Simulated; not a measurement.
# The chromium atom (septet): density functionals in def2-SVPD, part 2 of 2

Gaussian basis; def2-SVPD, all electrons in the functionals, frozen cores in the correlation of double hybrids and RPA. The steps go on from the part before.

## (11) r2SCAN0 (unrestricted)

File in.yaml:

```yaml
crystal:
  periodic: [false, false, false]
  atoms:
    - {symbol: Cr, position_ang: [0.000000, 0.000000, 0.000000]}
basis:
  gaussian: {orbitals: def2-SVPD}
magnetization: {spin_polarized: true, initial_magnetization: 6}
hamiltonian: {xc: {name: r2SCAN0}}
```

Run with:

```sh
dft run in.yaml --threads 1 --pin off --events-out ev --progress --plain --max-ram 2393MiB
```

The log of the run, cut to the lines that bear on the results:

```text
Functional definition: r2SCAN0
  name "r2SCAN0"
  cite "Bursch, Neugebauer, Ehlert & Grimme, J. Chem. Phys. 156, 134105 (2022) doi:10.1063/5.0086040"
  cite "Furness, Kaplan, Ning, Perdew & Sun, J. Phys. Chem. Lett. 11, 8208 (2020) doi:10.1021/acs.jpclett.0c02405"
  cite "Furness, Kaplan, Ning, Perdew & Sun, J. Phys. Chem. Lett. 11, 9248 (2020) doi:10.1021/acs.jpclett.0c03077"
  parent r2scan
[...]
257 factors; integrals over basis functions are off by at most 1.0e-4 eV
[...]
mean field -28415.44988747 eV, -1044.2485226809 hartree, gradient 1.7e-5 eV, S^2 12.000003; 0 other end points of the search recorded, 0 dependent functions left out
reference -28415.44990467 eV, -1044.2485233128 hartree; 15, 9 occupied and 19, 25 virtual orbitals, 257 factors
Total energy: -28415.44990467 eV, -1044.2485233128 hartree
```

Wall time 0.93 s (1 thread of Intel Xeon 6975P-C, shared host).

From the report: ⟨S²⟩ of the determinant 12.000 (pure septet: 12.00).

## (12) BHLYP (unrestricted)

Edit in.yaml of step 11 so:

```diff
@@ -7,2 +7,2 @@
 magnetization: {spin_polarized: true, initial_magnetization: 6}
-hamiltonian: {xc: {name: r2SCAN0}}
+hamiltonian: {xc: {name: BHLYP}}
```

Same command.

The log of the run:

```text
Functional definition: BHLYP
  name "BHLYP"
  cite "Becke, J. Chem. Phys. 98, 1372 (1993) doi:10.1063/1.464304"
  cite "Becke, Phys. Rev. A 38, 3098 (1988) doi:10.1103/PhysRevA.38.3098"
  cite "Lee, Yang & Parr, Phys. Rev. B 37, 785 (1988) doi:10.1103/PhysRevB.37.785"
  parameter a = 0.5
  exchange = (1 - a)*b88_x + a*exact_x
  correlation = lyp_c
257 factors; integrals over basis functions are off by at most 1.0e-4 eV
mean field evaluation 1: about -28412.9847 eV, gradient 2.2e1 eV
mean field evaluation 2: about -28413.7485 eV, gradient 2.1e1 eV
mean field evaluation 4: about -28415.6884 eV, gradient 6.1e-1 eV
mean field evaluation 8: about -28415.6926 eV, gradient 1.4e-2 eV
mean field -28415.69256404 eV, -1044.2574408801 hartree, gradient 8.3e-6 eV, S^2 12.000102; 0 other end points of the search recorded, 0 dependent functions left out
reference -28415.69268361 eV, -1044.2574452742 hartree; 15, 9 occupied and 19, 25 virtual orbitals, 257 factors
Total energy: -28415.69268361 eV, -1044.2574452742 hartree
```

Wall time 0.51 s (1 thread of Intel Xeon 6975P-C, shared host).

From the report: ⟨S²⟩ of the determinant 12.000 (pure septet: 12.00).

## (13) CAM-B3LYP (unrestricted)

Edit in.yaml of step 12 so:

```diff
@@ -7,2 +7,2 @@
 magnetization: {spin_polarized: true, initial_magnetization: 6}
-hamiltonian: {xc: {name: BHLYP}}
+hamiltonian: {xc: {name: CAM-B3LYP}}
```

The command is unchanged.

The log of the run, cut to the lines that bear on the results:

```text
Functional definition: CAM-B3LYP
  name "CAM-B3LYP"
  cite "Yanai, Tew & Handy, Chem. Phys. Lett. 393, 51 (2004) doi:10.1016/j.cplett.2004.06.011"
  cite "Iikura, Tsuneda, Yanai & Hirao, J. Chem. Phys. 115, 3540 (2001) doi:10.1063/1.1383587"
  cite "Becke, Phys. Rev. A 38, 3098 (1988) doi:10.1103/PhysRevA.38.3098"
  cite "Lee, Yang & Parr, Phys. Rev. B 37, 785 (1988) doi:10.1103/PhysRevB.37.785"
  cite "Vosko, Wilk & Nusair, Can. J. Phys. 58, 1200 (1980) doi:10.1139/p80-159"
[...]
  # Exact exchange under (alpha + beta erf(omega r))/r, Becke's under what is left of 1/r.
[...]
257 factors; integrals over basis functions are off by at most 1.0e-4 eV
59 factors; integrals over basis functions are off by at most 1.1e-3 eV
[...]
mean field -28417.48575318 eV, -1044.3233393656 hartree, gradient 6.1e-5 eV, S^2 12.000061; 0 other end points of the search recorded, 0 dependent functions left out
reference -28417.48583796 eV, -1044.3233424813 hartree; 15, 9 occupied and 19, 25 virtual orbitals, 257 factors
Total energy: -28417.48583796 eV, -1044.3233424813 hartree
```

It took 0.57 s on 1 thread of Intel Xeon 6975P-C, shared host.

From the report: ⟨S²⟩ of the determinant 12.000 (pure septet: 12.00).

## (14) wB97X-V (unrestricted)

Edit in.yaml of step 13 so:

```diff
@@ -7,2 +7,2 @@
 magnetization: {spin_polarized: true, initial_magnetization: 6}
-hamiltonian: {xc: {name: CAM-B3LYP}}
+hamiltonian: {xc: {name: wB97X-V}}
```

Launched as before.

The log of the run, cut to the lines that bear on the results:

```text
Functional definition: wB97X-V
  name "wB97X-V"
  cite "Mardirossian & Head-Gordon, Phys. Chem. Chem. Phys. 16, 9904 (2014) doi:10.1039/C3CP54374A"
  cite "Becke, J. Chem. Phys. 107, 8554 (1997) doi:10.1063/1.475007"
  cite "Vydrov & Van Voorhis, J. Chem. Phys. 133, 244103 (2010) doi:10.1063/1.3521275"
[...]
      + integral(e_c_pw_opposite_spin*poly(b97_u_opposite, cos0, cos1)) + vv10(b, c)
257 factors; integrals over basis functions are off by at most 1.0e-4 eV
57 factors; integrals over basis functions are off by at most 8.0e-4 eV
[...]
mean field -28412.19852809 eV, -1044.1290374274 hartree, gradient 5.4e-6 eV, S^2 12.000014; 0 other end points of the search recorded, 0 dependent functions left out
reference -28412.19853072 eV, -1044.1290375242 hartree; 15, 9 occupied and 19, 25 virtual orbitals, 257 factors
Total energy: -28412.19853072 eV, -1044.1290375242 hartree
```

Wall time 1.6 s (1 thread of Intel Xeon 6975P-C, shared host).

From the report: ⟨S²⟩ of the determinant 12.000 (pure septet: 12.00).

## (15) wB97M-V (unrestricted)

Edit in.yaml of step 14 so:

```diff
@@ -7,2 +7,3 @@
 magnetization: {spin_polarized: true, initial_magnetization: 6}
-hamiltonian: {xc: {name: wB97X-V}}
+hamiltonian: {xc: {name: wB97M-V}}
+output: {orbitals: {seedname: orbitals}}
```

The command is unchanged.

The log of the run, cut to the lines that bear on the results:

```text
Functional definition: wB97M-V
  name "wB97M-V"
  cite "Mardirossian & Head-Gordon, J. Chem. Phys. 144, 214110 (2016) doi:10.1063/1.4952647"
  cite "Becke, J. Chem. Phys. 107, 8554 (1997) doi:10.1063/1.475007"
  cite "Vydrov & Van Voorhis, J. Chem. Phys. 133, 244103 (2010) doi:10.1063/1.3521275"
  # Of w^i u^j: cxij and so on, Table III.
[...]
  gx(w, u) = 1 - cx + cx01*u + cx10*w
  gss(w, u) = css00 + css04*u^4 + css10*w + css20*w^2 + css43*w^4*u^3
  gos(w, u) = cos00 + cos10*w + (cos20 + cos21*u)*w^2 + (cos60 + cos61*u)*w^6
[...]
      + integral(e_c_pw_mod_opposite_spin*gos(b97_w_opposite, b97_u_opposite)) + vv10(b, c)
257 factors; integrals over basis functions are off by at most 1.0e-4 eV
57 factors; integrals over basis functions are off by at most 8.0e-4 eV
[...]
mean field -28414.48135105 eV, -1044.2129296239 hartree, gradient 5.7e-5 eV, S^2 12.000019; 0 other end points of the search recorded, 0 dependent functions left out
reference -28414.48138536 eV, -1044.2129308847 hartree; 15, 9 occupied and 19, 25 virtual orbitals, 257 factors
Total energy: -28414.48138536 eV, -1044.2129308847 hartree
```

It took 1.8 s on 1 thread of Intel Xeon 6975P-C, shared host.

From the report: ⟨S²⟩ of the determinant 12.000 (pure septet: 12.00).

## (16) HSE06 (unrestricted)

Edit in.yaml of step 15 so:

```diff
@@ -7,3 +7,2 @@
 magnetization: {spin_polarized: true, initial_magnetization: 6}
-hamiltonian: {xc: {name: wB97M-V}}
-output: {orbitals: {seedname: orbitals}}
+hamiltonian: {xc: {name: HSE06}}
```

Launched as before.

The log of the run, cut to the lines that bear on the results:

```text
Functional definition: HSE06
  name "HSE06"
  cite "Heyd, Scuseria & Ernzerhof, J. Chem. Phys. 118, 8207 (2003) doi:10.1063/1.1564060"
  cite "Krukau, Vydrov, Izmaylov & Scuseria, J. Chem. Phys. 125, 224106 (2006) doi:10.1063/1.2404663"
  cite "Heyd & Scuseria, J. Chem. Phys. 120, 7274 (2004) doi:10.1063/1.1668634"
  cite "Ernzerhof & Perdew, J. Chem. Phys. 109, 3313 (1998) doi:10.1063/1.476928"
  cite "Perdew, Burke & Ernzerhof, Phys. Rev. Lett. 77, 3865 (1996) doi:10.1103/PhysRevLett.77.3865"
  parent pbe
[...]
  # The whole range is PBE's own exchange, as in plane waves. The composition of these papers is wPBEh.
[...]
257 factors; integrals over basis functions are off by at most 1.0e-4 eV
35 factors; integrals over basis functions are off by at most 8.2e-5 eV
[...]
mean field -28410.67460570 eV, -1044.0730343126 hartree, gradient 2.7e-5 eV, S^2 12.000013; 0 other end points of the search recorded, 0 dependent functions left out
reference -28410.67464529 eV, -1044.0730357676 hartree; 15, 9 occupied and 19, 25 virtual orbitals, 257 factors
Total energy: -28410.67464529 eV, -1044.0730357676 hartree
```

It took 0.6 s on 1 thread of Intel Xeon 6975P-C, shared host.

From the report: ⟨S²⟩ of the determinant 12.000 (pure septet: 12.00).

## (17) B2PLYP (unrestricted)

Edit in.yaml of step 16 so:

```diff
@@ -7,2 +7,3 @@
 magnetization: {spin_polarized: true, initial_magnetization: 6}
-hamiltonian: {xc: {name: HSE06}}
+hamiltonian: {xc: {name: B2PLYP}}
+correlation: {electrons: outside_noble_gas}
```

The command is unchanged.

The log of the run, cut to the lines that bear on the results:

```text
Functional definition: B2PLYP
  name "B2PLYP"
  cite "Grimme, J. Chem. Phys. 124, 034108 (2006) doi:10.1063/1.2148954"
  cite "Becke, Phys. Rev. A 38, 3098 (1988) doi:10.1103/PhysRevA.38.3098"
  cite "Lee, Yang & Parr, Phys. Rev. B 37, 785 (1988) doi:10.1103/PhysRevB.37.785"
[...]
257 factors; integrals over basis functions are off by at most 1.0e-4 eV
[...]
mean field -28408.17979388 eV, -1043.9813516691 hartree, gradient 9.6e-7 eV, S^2 12.000046; 0 other end points of the search recorded, 0 dependent functions left out
9 core orbitals not correlated: weight in the atoms' cores, before any rotation towards them, 1.000 or more for the frozen orbitals, at most 0.000 for the correlated occupied ones
reference -28408.17990720 eV, -1043.9813558336 hartree; 6, 0 occupied and 19, 25 virtual orbitals, 257 factors
second order -1.82004127 eV of doubles, -0.00000000 eV of singles
Total energy: -28408.67131834 eV, -1043.9994148600 hartree
```

It took 0.54 s on 1 thread of Intel Xeon 6975P-C, shared host.

From the report: ⟨S²⟩ of the determinant 12.000 (pure septet: 12.00).

## (18) PBE-QIDH (unrestricted)

Edit in.yaml of step 17 so:

```diff
@@ -7,3 +7,3 @@
 magnetization: {spin_polarized: true, initial_magnetization: 6}
-hamiltonian: {xc: {name: B2PLYP}}
+hamiltonian: {xc: {name: PBE-QIDH}}
 correlation: {electrons: outside_noble_gas}
```

Launched as before.

The log of the run, cut to the lines that bear on the results:

```text
Functional definition: PBE-QIDH
  name "PBE-QIDH"
  cite "Brémond, Sancho-García, Pérez-Jiménez & Adamo, J. Chem. Phys. 141, 031101 (2014) doi:10.1063/1.4890314"
  cite "Perdew, Burke & Ernzerhof, Phys. Rev. Lett. 77, 3865 (1996) doi:10.1103/PhysRevLett.77.3865"
[...]
257 factors; integrals over basis functions are off by at most 1.0e-4 eV
[...]
mean field -28403.59391684 eV, -1043.8128237963 hartree, gradient 1.2e-6 eV, S^2 12.000006; 0 other end points of the search recorded, 0 dependent functions left out
9 core orbitals not correlated: weight in the atoms' cores, before any rotation towards them, 1.000 or more for the frozen orbitals, at most 0.000 for the correlated occupied ones
reference -28403.59392840 eV, -1043.8128242212 hartree; 6, 0 occupied and 19, 25 virtual orbitals, 257 factors
second order -1.68092334 eV of doubles, -0.00000000 eV of singles
Total energy: -28404.15423618 eV, -1043.8334151523 hartree
```

Run time: 0.63 s. Hardware: 1 thread of Intel Xeon 6975P-C, shared host.

From the report: ⟨S²⟩ of the determinant 12.000 (pure septet: 12.00).

## (19) RPA-PBE

File in.yaml:

```yaml
crystal:
  periodic: [false, false, false]
  atoms:
    - {symbol: Cr, position_ang: [0.000000, 0.000000, 0.000000]}
basis:
  gaussian: {orbitals: def2-SVPD}
magnetization: {spin_polarized: true, initial_magnetization: 6}
hamiltonian: {xc: {name: PBE}}
correlation: {method: rpa, electrons: outside_noble_gas}
```

Same command.

The log of the run, cut to the lines that bear on the results:

```text
Functional definition: PBE
  name "PBE"
  cite "Perdew, Burke & Ernzerhof, Phys. Rev. Lett. 77, 3865 (1996) doi:10.1103/PhysRevLett.77.3865"
  parent pbe
[...]
257 factors; integrals over basis functions are off by at most 1.0e-4 eV
[...]
mean field -28409.93436839 eV, -1044.0458310932 hartree, gradient 2.8e-6 eV, S^2 12.000040; 0 other end points of the search recorded, 0 dependent functions left out
9 core orbitals not correlated: weight in the atoms' cores, before any rotation towards them, 1.000 or more for the frozen orbitals, at most 0.000 for the correlated occupied ones
reference -28386.69417107 eV, -1043.1917695946 hartree; 6, 0 occupied and 19, 25 virtual orbitals, 257 factors
Total energy: -28390.05580025 eV, -1043.3153071882 hartree
```

Run time: 0.51 s. Hardware: 1 thread of Intel Xeon 6975P-C, shared host.

From the report: ⟨S²⟩ of the determinant 12.000 (pure septet: 12.00).

## (20) Side by side

| functional | energy (eV) | ⟨S²⟩ | time |
| --- | --- | --- | --- |
| SPW92 | -28354.6066 | 12.000 | 0.21 s |
| PBE | -28409.9344 | 12.000 | 0.39 s |
| BLYP | -28417.1025 | 12.000 | 0.45 s |
| revPBE | -28413.6502 | 12.000 | 0.36 s |
| r2SCAN | -28415.9240 | 12.000 | 0.78 s |
| B97M-V | -28409.9730 | 12.000 | 1.3 s |
| PBE0 | -28410.8636 | 12.000 | 0.48 s |
| B3LYP | -28416.8833 | 12.000 | 0.48 s |
| r2SCANh | -28415.7321 | 12.000 | 0.99 s |
| r2SCAN0 | -28415.4499 | 12.000 | 0.93 s |
| BHLYP | -28415.6927 | 12.000 | 0.51 s |
| CAM-B3LYP | -28417.4858 | 12.000 | 0.57 s |
| wB97X-V | -28412.1985 | 12.000 | 1.6 s |
| wB97M-V | -28414.4814 | 12.000 | 1.8 s |
| HSE06 | -28410.6746 | 12.000 | 0.6 s |
| B2PLYP | -28408.6713 | 12.000 | 0.54 s |
| PBE-QIDH | -28404.1542 | 12.000 | 0.63 s |
| RPA-PBE | -28390.0558 | 12.000 | 0.51 s |

Orbital levels of the runs that wrote orbitals: PBE HOMO -3.09, LUMO -0.99 eV; PBE0 HOMO -4.55, LUMO -0.48 eV; wB97M-V HOMO -6.19, LUMO 0.67 eV.

## (21) Outcome

The summary covers parts 1 to 2.

| quantity | value |
| --- | --- |
| spread of total energies | 62.9 eV |
| quickest, slowest | SPW92 0.21 s, wB97M-V 1.8 s |

Total energies of different functionals can't be ranked; only differences within one functional count. These atomic energies are the zero for atomisation energies at the same level.
